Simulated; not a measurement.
# Si2Ru: the effect of exact exchange

Crystal: Si2Ru.

```
CELL_PARAMETERS angstrom
0.00000 2.84129 2.84129
2.84129 0.00000 2.84129
2.84129 2.84129 0.00000
ATOMIC_POSITIONS crystal
Ru 0.00000 0.00000 0.00000
Si 0.75000 0.75000 0.75000
Si 0.25000 0.25000 0.25000
```

The cell comes from a database or a generator and needn't be the stable form of this composition.

Alike in all runs:

```yaml
Program: an electronic-structure code
Task: single point
Functional: HSE06 form with a typed share of exact exchange
Potentials_or_basis: built-in PAW
Cutoff: "420 eV (not typed: the program's choice for these potentials)"
k_mesh: 4 × 4 × 4
Occupations: fermi-dirac, width 0.05 eV
Spin: no spin polarisation
```

| exact exchange | pressure (GPa) |
| --- | --- |
| 0.05 | -1.6 |
| 0.1 | -2.8 |
| 0.15 | -4.0 |
| 0.2 | -5.1 |
| 0.25 | -6.3 |
| 0.3 | -7.3 |
| 0.4 | ? |
| 0.5 | -11.2 |

Q: What does the run with exact exchange 0.4 give?

A: Pressure -9.3 GPa.

Worked out: A parabola through the other rows of the pressure, of slope -19.4 GPa per unit of exact exchange there, gives -9.3 GPa, against the run's -9.3.

Caveats: all runs use coarse meshes; the PAW data sets come from PBE, with cores solved anew for the run's functional, which leaves a small shift of forces and pressure; the thresholds are loose for stress.

Timing: 8 timed runs behind this (inputs of 3 atoms) needed 6.4 to 9 s of wall time each (median 7.8 s), on 2 threads of Intel Xeon 6975P-C (Granite Rapids). Launch command: `dft run input.yaml --threads 2 --pin off --max-ram 5632MiB --backend cpu --events-out ev --progress --plain --runs-dir out`. The hosts were shared, and the program was a development build.
